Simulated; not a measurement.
# Ir on Ir (Iridium) (111)

This session takes Ir (Iridium) and sets out to compare the adsorption sites of Ir.

The COD entry's cell or inner coordinates are ideal or old and differ from later refinements, so a difference from it is no clean test against experiment.

Program: an electronic-structure code. Level of theory: DFT PBE, scalar-relativistic, plane waves, PAW. These are calculated values, not measurements.

3 further runs of the same task are left out: 3 set aside as unsound or not needed.

## 1. The structure to begin with

The structure is trigonal, space group P3m1 (No. 156). Conventional cell: a = 2.737 Å, b = 2.737 Å, c = 23.704 Å, α = 90.00°, β = 90.00°, γ = 120.00°. Ir (site symmetry 3m) is surrounded by 9 Ir at 2.74 Å. Ir (site symmetry 3m) has 12 Ir at 2.71 to 2.74 Å as nearest neighbours. Ir (site symmetry 3m) is surrounded by 12 Ir at 2.70 to 2.74 Å. Ir (site symmetry 3m) has 9 Ir at 2.70 to 2.74 Å as nearest neighbours.

Structure file:

```
CELL_PARAMETERS angstrom
5.47394 0.00000 0.00000
-2.73697 4.74057 0.00000
0.00000 0.00000 23.70418
ATOMIC_POSITIONS crystal
Ir 0.33333 0.16667 0.35859
Ir 0.33333 0.66667 0.35859
Ir 0.83333 0.16667 0.35859
Ir 0.83333 0.66667 0.35859
Ir 0.66667 0.33333 0.45286
Ir 0.66667 0.83333 0.45286
Ir 0.16667 0.33333 0.45286
Ir 0.16667 0.83333 0.45286
Ir 0.00000 0.50000 0.54556
Ir 0.00000 0.00000 0.54556
Ir 0.50000 0.50000 0.54556
Ir 0.50000 0.00000 0.54556
Ir 0.33333 0.66667 0.63807
Ir 0.33333 0.16667 0.63807
Ir 0.83333 0.66667 0.63807
Ir 0.83333 0.16667 0.63807
```

Miller indices refer to the conventional cell of the relaxed bulk, Fm-3m (No. 225): a = 3.871 Å, b = 3.871 Å, c = 3.871 Å, α = 90.00°, β = 90.00°, γ = 90.00°.

This (111) slab, 6.7 Å thick as cut, with 17 Å of vacuum, in a 2×2 surface cell; its outer planes are Ir (top) and Ir (bottom), was relaxed beforehand with its lower half held: -190957.6601 eV, work function 5.44 eV (top face), 5.46 eV (bottom face).

## 2. Start: Ir, top (Ir)

File input.yaml:

```yaml
crystal:
  lattice:
    - [5.4739412005, 0.0, 0.0]
    - [-2.7369706003, 4.7405721385, 0.0]
    - [0.0, 0.0, 25.7041814117]
  atoms:
    - { symbol: Ir, position: [0.3333333333, 0.1666666667, 0.3306854968] }
    - { symbol: Ir, position: [0.3333333333, 0.6666666667, 0.3306854968] }
    - { symbol: Ir, position: [0.8333333333, 0.1666666667, 0.3306854968] }
    - { symbol: Ir, position: [0.8333333333, 0.6666666667, 0.3306854968] }
    - { symbol: Ir, position: [0.6666666667, 0.3333333333, 0.4176257148] }
    - { symbol: Ir, position: [0.6666666667, 0.8333333333, 0.4176257148] }
    - { symbol: Ir, position: [0.1666666667, 0.3333333333, 0.4176257148] }
    - { symbol: Ir, position: [0.1666666667, 0.8333333333, 0.4176257148] }
    - { symbol: Ir, position: [0.0, 0.5, 0.5031115262] }
    - { symbol: Ir, position: [0.0, 0.0, 0.5031115262] }
    - { symbol: Ir, position: [0.5, 0.5, 0.5031115262] }
    - { symbol: Ir, position: [0.5, 0.0, 0.5031115262] }
    - { symbol: Ir, position: [0.3333333333, 0.6666666667, 0.5884192643] }
    - { symbol: Ir, position: [0.3333333333, 0.1666666667, 0.5884192643] }
    - { symbol: Ir, position: [0.8333333333, 0.6666666667, 0.5884192643] }
    - { symbol: Ir, position: [0.8333333333, 0.1666666667, 0.5884192643] }
    - { symbol: Ir, position: [0.3333333333, 0.6666666667, 0.6981290409] }
basis:
  ecutwfc: 420
kpoints:
  mp_grid: { grid: [6, 6, 1] }
hamiltonian:
  xc: pbe
scf:
  occupations: { method: gaussian, width: 0.1 }
output:
  forces: true
  eigenvalues: true
  write_density: true
  write_potential: true
  elf: true
  volumetric_format: npy
relax:
  adjacent_minimum: "off"
  f_tol: 0.03
  max_steps: 70
  constraints: [{ sites: [0, 1, 2, 3, 4, 5, 6, 7] }]
efield:
  axis: 3
  dipole_correction: true
```

Command:

```console
$ dft run input.yaml --threads 4 --pin off --max-ram 10240MiB --backend cpu --events-out ev --progress --plain --runs-dir out
```

The log of the run:

```text
Warning: RAYON_NUM_THREADS=4 ignored (pool sized by the plan → 4); use --threads N
Engine: dft, aarch64-unknown-linux-gnu
Pseudopotentials: kind: paw
Pseudopotential: Ir, paw, valence charge 17, recommended cutoff 420 eV (normal), Ir.paw
Functional definition: PBE
  parameter kappa = 0.804
  parameter beta = 0.06672455060314922
  exchange = pbe_x(kappa = kappa, mu = beta*pi^2/3)
  correlation = pbe_c(beta = beta)
Crystal: 17 atoms, lattice volume = 667.014 Å³
Basis set: ecut = 420 eV, 12991 PW (Γ), exchange–correlation on 80×80×360 points (8 copies of the dense FFT grid, shifted against one another)
Bands: 174, of which v1, the nominal top of the filled ones, is band 145 counted from 1 (144 counted from 0)
Symmetry: 6 space group operations
Space group: P3m1 (ITA 156), of the structure as read, at distance tolerance 8.7e-5 Å
k-points: 7 of 36 (time reversal used)
Non-local potential: Ir, projectors of the file, l = 0: 3, l = 1: 2, l = 2: 2, l = 3: 1
PAW form: soft (Blöchl's): semilocal exchange-correlation on the pseudo side does not see the compensation charge
PAW one-centre angular grid: Ir, 590 points (default); XC on 64 Gauss nodes
Initial density: superposition of atomic densities (neutral atoms: chi_scale 0, normalization atom), corrected by the library's trained network
Initial wavefunctions: pseudopotential atomic-orbital guess
Functional: x = pbe(κ = 0.804, μ = 0.2195149727645171), c = pbe(β = 0.06672455060314922)
SCF iter   1: F=—  HF=-202887.649283 eV  |F-HF|=—  |Δ(HF+E_count)|=         —  Δρ=8.99e-3  dr2=4.60e0  ethr=1.77e-3  p=0.111 e·Å  D=3.00e-2 V/Å  ΔV_dip=-0.77 eV  dr2_dipole=7.44e-2  V_vac-E_F(+/−)=4.42/5.19 eV  ⟨swp⟩=7.6  Hψ=5164  notcnv=0  defer=21
efield: sawtooth ramp at fractional position 0.9644 (placed from the atoms, in the widest stretch of the axis that holds none; the zero of the levels goes with the place), width 0.1000; the density the first Hamiltonian is built on has a dipole p = 0.111 e·Å; the dipole correction subtracts the counter field D = 3.00e-2 V/Å, which shifts the + side's vacuum level by -0.77 eV against the − side's; the planar-averaged density in the ramp window peaks in size at 4.8e-5 e/Å³
preconditioner: auto → LDOS  [metal: Δε(μ)=0.014 eV  Ē_g=5.737 eV  σ=0.100 eV  W_gap=0.08  n_scr=150 (ndim 8)  ℏωp=17.8 eV  f_vac=0.551  D(μ)=27.78/eV (n_scr^D=244)  β→1.0]
SCF iter   2: F=—  HF=-202887.623546 eV  |F-HF|=—  |Δ(HF+E_count)|=   2.57e-2  Δρ=7.02e-3  dr2=7.69e-1  ethr=1.59e-3  p=0.140 e·Å  D=3.80e-2 V/Å  ΔV_dip=-0.98 eV  dr2_dipole=4.29e-2  V_vac-E_F(+/−)=4.61/5.59 eV  ⟨swp⟩=1.0  Hψ=1407  notcnv=0  defer=50
SCF iter   3: F=—  HF=-202887.606040 eV  |F-HF|=—  |Δ(HF+E_count)|=   1.75e-2  Δρ=6.19e-3  dr2=7.43e-1  ethr=2.66e-4  p=0.133 e·Å  D=3.61e-2 V/Å  ΔV_dip=-0.93 eV  dr2_dipole=2.24e-1  V_vac-E_F(+/−)=4.59/5.52 eV  ⟨swp⟩=2.0  Hψ=1198  notcnv=0  defer=68
SCF iter   4: F=—  HF=-202887.593843 eV  |F-HF|=—  |Δ(HF+E_count)|=   1.22e-2  Δρ=1.46e-3  dr2=3.04e-2  ethr=2.57e-4  p=0.130 e·Å  D=3.52e-2 V/Å  ΔV_dip=-0.90 eV  dr2_dipole=3.27e-6  V_vac-E_F(+/−)=4.61/5.51 eV  ⟨swp⟩=1.4  Hψ=1101  notcnv=0  defer=68
SCF iter   5: F=—  HF=-202887.589600 eV  |F-HF|=—  |Δ(HF+E_count)|=   4.24e-3  Δρ=4.22e-4  dr2=3.95e-3  ethr=1.05e-5  p=0.128 e·Å  D=3.48e-2 V/Å  ΔV_dip=-0.89 eV  dr2_dipole=2.88e-4  V_vac-E_F(+/−)=4.64/5.53 eV  ⟨swp⟩=2.0  Hψ=1626  notcnv=0  defer=68
SCF iter   6: F=—  HF=-202887.590513 eV  |F-HF|=—  |Δ(HF+E_count)|=   9.13e-4  Δρ=1.67e-4  dr2=9.26e-4  ethr=1.37e-6  p=0.126 e·Å  D=3.41e-2 V/Å  ΔV_dip=-0.88 eV  dr2_dipole=1.18e-4  V_vac-E_F(+/−)=4.67/5.55 eV  ⟨swp⟩=2.0  Hψ=1390  notcnv=0  defer=52
SCF iter   7: F=—  HF=-202887.590550 eV  |F-HF|=—  |Δ(HF+E_count)|=   3.66e-5  Δρ=5.74e-5  dr2=8.58e-5  ethr=3.20e-7  p=0.123 e·Å  D=3.35e-2 V/Å  ΔV_dip=-0.86 eV  dr2_dipole=1.02e-5  V_vac-E_F(+/−)=4.69/5.55 eV  ⟨swp⟩=1.9  Hψ=1439  notcnv=0  defer=52
SCF iter   8: F=-202887.590538 eV  HF=-202887.590553 eV  |F-HF|=1.46e-5  |Δ(HF+E_count)|=   2.84e-6  Δρ=3.09e-5  dr2=1.75e-5  ethr=7.79e-9  p=0.122 e·Å  D=3.32e-2 V/Å  ΔV_dip=-0.85 eV  dr2_dipole=1.50e-6  V_vac-E_F(+/−)=4.69/5.55 eV  ⟨swp⟩=23.9  Hψ=12353  notcnv=0
SCF 1 converged in 8 iterations: F = -202887.590538 eV  dr2 = 1.75e-5
  Residual-converged pass: ⟨swp⟩=1.0  Hψ=1246  notcnv=0  max |occ|·‖R‖ = 6.9e-9 eV (tolerance 1.0e-8 eV)  dr2=1.75e-5  dr2_onsite=1.61e-7  max |Δocc| = 1.1e-10
relax step   1: F+E_penalty+E_count = -202887.59053787 eV  Δ(F+E_penalty+E_count) = +0.000e0 eV  max|allowed force component| = 3.519e0 eV/Å  Δτ_max = 0.0000 Å  (8 SCF iters, dr2 threshold 2.25e-5 eV, accepted)
[... from here on, the SCF cycles and remarks between the steps are left out ...]
relax step   2: F+E_penalty+E_count = -202888.44826901 eV  Δ(F+E_penalty+E_count) = -8.577e-1 eV  max|allowed force component| = 3.328e0 eV/Å  Δτ_max = 0.1947 Å  (10 SCF iters, dr2 threshold 1.00e-4 eV, accepted)
relax step   3: F+E_penalty+E_count = -202888.98102623 eV  Δ(F+E_penalty+E_count) = -5.328e-1 eV  max|allowed force component| = 8.032e-1 eV/Å  Δτ_max = 0.1961 Å  (7 SCF iters, dr2 threshold 1.00e-4 eV, accepted)
relax step   4: F+E_penalty+E_count = -202889.05789612 eV  Δ(F+E_penalty+E_count) = -7.687e-2 eV  max|allowed force component| = 2.276e0 eV/Å  Δτ_max = 0.2000 Å  (9 SCF iters, dr2 threshold 4.03e-5 eV, accepted)
relax step   5: F+E_penalty+E_count = -202889.13150813 eV  Δ(F+E_penalty+E_count) = -7.361e-2 eV  max|allowed force component| = 6.375e-1 eV/Å  Δτ_max = 0.1298 Å  (7 SCF iters, dr2 threshold 1.00e-4 eV, accepted)
relax step   6: F+E_penalty+E_count = -202889.14543305 eV  Δ(F+E_penalty+E_count) = -1.392e-2 eV  max|allowed force component| = 9.119e-2 eV/Å  Δτ_max = 0.0501 Å  (6 SCF iters, dr2 threshold 3.19e-5 eV, accepted)
relax step   7: F+E_penalty+E_count = -202889.14601181 eV  Δ(F+E_penalty+E_count) = -5.788e-4 eV  max|allowed force component| = 8.244e-3 eV/Å  Δτ_max = 0.0060 Å  (7 SCF iters, accepted)
WARN: The output density's exchange-correlation potential varies sharply where the density is thin. Do not read a vacuum level from v_tot or v_xc, or from such a field of the output density. On a cell that repeats whose density bears no net charge and no dipole along the vacuum's axis use v_es (v_loc + v_h of the components); under efield.dipole_correction with no amplitude use v_es + v_field, which holds any external_charges[].barrier, or the levels of the report's work_function block, which leave it out; under a non-zero efield.amplitude the vacuum is tilted and has no level; on a cell that repeats and bears such a dipole with no correction it is tilted too, and efield.dipole_correction with no amplitude gives each side of its ramp a level where efield: is served; in a cell that repeats whose density bears a net charge (total_charge, or a fill off its count) it is curved and has none; of a slab under crystal.periodic whose density bears no net charge use v_es, which has a level on each side, short of where the two are joined; of another it falls or rises all the way out and has none; of a slab beside external_charges read slab_vacuum_level instead, which it has where they leave it neutral. The grid or the basis barely resolves most such structure, and the values can differ between equally converged runs; as a rule a tighter scf.convergence.dr2_threshold does not remove it. Where the density itself ripples (under the LDA too) a higher basis.ecutwfc lessens it. The files hold the spikes' plane waves up to the density's cutoff. Files: v_tot_of_output_density and the like, and their columns of v_z.tsv (output.write_potential); v_xc_of_output_density and the like, and their columns of v_comp_z.tsv (output.write_potential_components). Measured: with its Gaussian average of σ = 0.25 Å subtracted twice, the exchange-correlation potential is over 0.1 eV at 3 of the grid points where the equally averaged density (valence and model cores) is under 1e-3 e/Å³, and 0.102 eV at the most among them, at an averaged density of 5.4e-9 e/Å³. The input density's (outcome.potential() and, of a run that writes arrays, v_tot and v_xc) is over 0.1 eV, so measured, at 7 points of its own thin density, 0.126 eV at the most. See output.write_potential in the manual, Limitations
SCF converged after 7 iterations
Free energy (F): -202889.146012 eV
Harris-Foulkes:  -202889.146012 eV  (|F-HF|=4.16e-8)
Internal energy: -202889.049514 eV  (E = F + TS)
E sigma→0 (E₀):  -202889.097763 eV
Entropy (-TS):   -0.096497 eV (-5.676 meV/atom)
Fermi energy:    6.076725 eV
Dipole field:    D = 0.045436 V/Å  (p = 0.167484 e·Å, saw-weighted, corrected)
Work function:   Φ+ = 4.3866 eV   Φ− = 5.5545 eV
Levels:          The Fermi level and band energies are counted from a zero that moves with the ramp; work functions are not
--- Per-component energies (eV) ---
  E_band       = -6970.748713
  E_kinetic    = 10558.918576
  E_local      = -515147.185596  (includes V_loc(G=0)·N_el)
  E_nonlocal   = 1241.815204
  E_hartree    = 252688.902050
  E_xc         = -4535.066466
  E_vxc        = -5073.434596  (∫ρ·V_xc dr)
  E_paw        = -156798.091588  (= ΣΔE_a)
  E_vpaw       = -3942.615604  (= ΣTr[D̂ρ^β])
  E_aug_tail   = 0.000961  (compensation charges beyond the density's cutoff)
  E_efield     = 0.003805  (sawtooth field / dipole correction)
  E_vefield    = 13.978486  (∫n·V_field dr)
  E_ewald      = 209101.653541
  E_smearing   = -0.096497  (= −TS)
  E_closure    = -0.000000  (closes the sum)
  Σ components = -202889.146012   (vs F -202889.146012, Δ=0.00e0)
--- Forces (eV/Å), atoms counted from 1 ---
  atom   1  Ir    -0.06772965    -0.03910373     0.41944698
  atom   2  Ir     0.00000000    -0.00000000     0.48978049
  atom   3  Ir     0.06772965    -0.03910373     0.41944698
  atom   4  Ir    -0.00000000     0.07820746     0.41944698
  atom   5  Ir    -0.00000000     0.00000000    -1.15895917
  atom   6  Ir     0.03716535     0.02145743    -0.19515954
  atom   7  Ir     0.00000000    -0.04291485    -0.19515954
  atom   8  Ir    -0.03716535     0.02145743    -0.19515954
  atom   9  Ir    -0.00713913    -0.00412178     0.00005557
  atom  10  Ir     0.00000000     0.00000000    -0.00313667
  atom  11  Ir     0.00713913    -0.00412178     0.00005557
  atom  12  Ir    -0.00000000     0.00824356     0.00005557
  atom  13  Ir     0.00000000     0.00000000    -0.00113095
  atom  14  Ir    -0.00211169    -0.00121919     0.00024821
  atom  15  Ir    -0.00000000     0.00243838     0.00024821
  atom  16  Ir     0.00211169    -0.00121919     0.00024821
  atom  17  Ir    -0.00000000     0.00000000    -0.00041929
  max |Σ_I F_I| component: 9.19e-5 eV/Å
--- Band table (eV; the first three rows and the last of 7) ---
  k-point 0: bands = ["-87.0398", "-86.7982", "-86.7627", "-86.7627", "-86.7314", "-86.7210", "-86.6978", "-86.6978", "-86.6050", "-86.1876", "-86.1816", "-86.1534", "-86.1534", "-86.1529", "-86.1529", "-86.1292", "-84.8082", "-44.3323", "-43.9733", "-43.9733", "-43.9514", "-43.9223", "-43.9223", "-43.8963", "-43.8628", "-43.8628", "-43.8542", "-43.6414", "-43.6260", "-43.6260", "-43.5452", "-43.5445", "-43.5445", "-43.5306", "-43.5134", "-43.5134", "-43.4798", "-43.4319", "-43.4059", "-43.4059", "-43.3653", "-43.3653", "-43.3260", "-43.3110", "-43.3110", "-43.2982", "-43.2827", "-43.2827", "-43.1175", "-43.1175", "-42.9455", "-42.9442", "-42.9420", "-42.9395", "-42.9395", "-42.9098", "-42.9098", "-42.9047", "-42.8751", "-42.8751", "-42.8566", "-42.8566", "-42.8451", "-42.8092", "-42.8092", "-42.1707", "-41.4865", "-41.4865", "-4.2728", "-2.8512", "-1.7197", "-1.5062", "-1.4440", "-1.3683", "-1.3683", "-1.2743", "-1.2743", "-1.2313", "-0.7789", "-0.6965", "-0.6965", "-0.4441", "-0.4441", "-0.3362", "-0.1887", "-0.1887", "-0.1459", "0.4553", "0.4553", "0.5206", "1.3582", "1.5843", "1.5843", "1.9378", "2.1351", "2.1351", "2.1728", "2.2066", "2.3476", "2.3476", "2.4699", "2.4699", "2.4756", "2.5922", "2.5922", "2.6228", "2.9710", "2.9710", "3.0743", "3.1639", "3.1639", "3.2200", "3.2200", "3.5075", "3.5075", "3.6720", "3.9237", "3.9237", "3.9820", "4.1520", "4.5570", "4.5570", "4.6647", "4.9171", "4.9171", "5.2378", "5.2378", "5.3106", "5.3106", "5.5626", "5.5841", "5.5841", "5.8904", "5.9431", "5.9431", "5.9738", "6.1213", "6.1213", "6.3730", "6.4841", "6.4841", "6.6612", "6.7445", "6.7445", "6.8456", "6.8456", "6.9554", "6.9669", "6.9669", "7.1776", "7.1776", "7.1978", "7.3126", "7.3126", "7.4174", "7.4174", "7.4698", "7.6088", "7.6507", "7.6518", "7.6518", "7.9416", "8.6920", "8.6920", "8.6934", "9.2763", "9.2989", "9.2989", "9.7262", "9.7262", "9.7318", "10.5595", "11.2930", "11.5813"]
[... 3 lines left out ...]
--- Relaxed structure (7 steps of the walk, 7 accepted, 0 SCFs on fresh bases) ---
  F+E_penalty+E_count = -202889.14601181 eV   max|allowed force component| = 8.244e-3 eV/Å
  atoms:
    - { symbol: Ir, position: [0.33333333333333326, 0.16666666666666669, 0.33068549680000003] }
    - { symbol: Ir, position: [0.33333333333333337, 0.6666666666666667, 0.33068549680000003] }
    - { symbol: Ir, position: [0.8333333333333335, 0.1666666666666667, 0.33068549680000003] }
    - { symbol: Ir, position: [0.8333333333333335, 0.6666666666666666, 0.33068549680000003] }
    - { symbol: Ir, position: [0.6666666666666667, 0.33333333333333337, 0.4176257148] }
    - { symbol: Ir, position: [0.6666666666666667, 0.8333333333333334, 0.4176257148] }
    - { symbol: Ir, position: [0.16666666666666669, 0.3333333333333333, 0.4176257148] }
    - { symbol: Ir, position: [0.16666666666666669, 0.8333333333333333, 0.4176257148] }
    - { symbol: Ir, position: [-0.00025618332734689275, 0.49987190833632666, 0.503781966001757] }
    - { symbol: Ir, position: [-2.971267815055562e-17, 4.496126586754555e-17, 0.5046345606706419] }
    - { symbol: Ir, position: [0.5001280916636732, 0.4998719083363265, 0.503781966001757] }
    - { symbol: Ir, position: [0.5001280916636733, 0.000256183327346915, 0.503781966001757] }
    - { symbol: Ir, position: [0.33333333333333337, 0.6666666666666667, 0.5859370597110958] }
    - { symbol: Ir, position: [0.33498662753204655, 0.16749331376602333, 0.5904682347187536] }
    - { symbol: Ir, position: [0.8325066862339767, 0.6650133724679533, 0.5904682347187536] }
    - { symbol: Ir, position: [0.8325066862339768, 0.16749331376602333, 0.5904682347187536] }
    - { symbol: Ir, position: [0.3333333333333333, 0.6666666666666667, 0.6746820986400384] }
```

Run time: 3.9 min. Hardware: 4 threads of Arm Neoverse V1, shared host; peak memory 2.5 GiB.

The steps of the relaxation:

```
step  E - E(step 1) (eV/cell)  largest force component (eV/Å)
   1                   0.0000                          3.5191
   2                  -0.8577                          3.3282
   3                  -1.3905                          0.8032
   4                  -1.4674                          2.2759
   5                  -1.5410                          0.6375
   6                  -1.5549                          0.0912
   7                  -1.5555                          0.0082
```

Step 1 is the start.

A dipole layer in the vacuum cancels the field that periodic copies would set up if the slab's two faces differ.

Atoms 1, 2, 3, 4, 5, 6, 7, 8 (counted from 1; the input counts from 0) are held at their places.

Read from this run: work function 4.39 eV (top face), 5.55 eV (bottom face); dipole along +c 0.167 e·Å per cell.

Density in a lattice plane of the grid's cell (edges 5.47 and 25.70 Å, at 0.665 of the third edge), which holds Ir.

Values in e/Å³, 12 rows by 6 columns:
```
0.00 0.00 0.00 0.00 0.00 0.00
0.00 0.00 0.00 0.00 0.00 0.00
0.00 0.01 0.01 0.01 0.00 0.00
0.06 1.20 8.85 1.04 0.06 0.03
1.04 1.30 8.99 1.13 1.19 8.89
1.33 1.16 0.32 1.32 1.17 0.32
1.15 1.24 0.32 1.14 1.25 0.32
1.13 1.30 9.01 1.13 1.30 9.01
0.01 0.01 0.01 0.01 0.01 0.01
0.00 0.00 0.00 0.00 0.00 0.00
0.00 0.00 0.00 0.00 0.00 0.00
0.00 0.00 0.00 0.00 0.00 0.00
```
Columns run along the first of these edges and rows up along the second, over one cell in 6 and 12 even steps from the bottom left corner. Atoms in the plane (fractional): Ir at (0.33, 0.33), Ir at (0.83, 0.33), Ir at (0.33, 0.59), Ir at (0.83, 0.59), Ir at (0.33, 0.67).

ELF in the same plane.

Values, 12 rows by 6 columns:
```
0.00 0.00 0.00 0.00 0.00 0.00
0.00 0.00 0.00 0.00 0.00 0.00
0.03 0.04 0.03 0.04 0.03 0.00
0.21 0.43 0.51 0.41 0.20 0.11
0.33 0.39 0.40 0.36 0.36 0.49
0.39 0.36 0.30 0.38 0.37 0.29
0.37 0.38 0.30 0.36 0.38 0.30
0.35 0.37 0.38 0.35 0.37 0.38
0.08 0.08 0.08 0.08 0.08 0.08
0.00 0.00 0.00 0.00 0.00 0.00
0.00 0.00 0.00 0.00 0.00 0.00
0.00 0.00 0.00 0.00 0.00 0.00
```
Columns run along the first of these edges and rows up along the second, over one cell in 6 and 12 even steps from the bottom left corner. Atoms in the plane (fractional): Ir at (0.33, 0.33), Ir at (0.83, 0.33), Ir at (0.33, 0.59), Ir at (0.83, 0.59), Ir at (0.33, 0.67).

Both are smooth fields of the valence electrons: close to the nuclei they are not physical.

(Continued in part 2 of 4.)
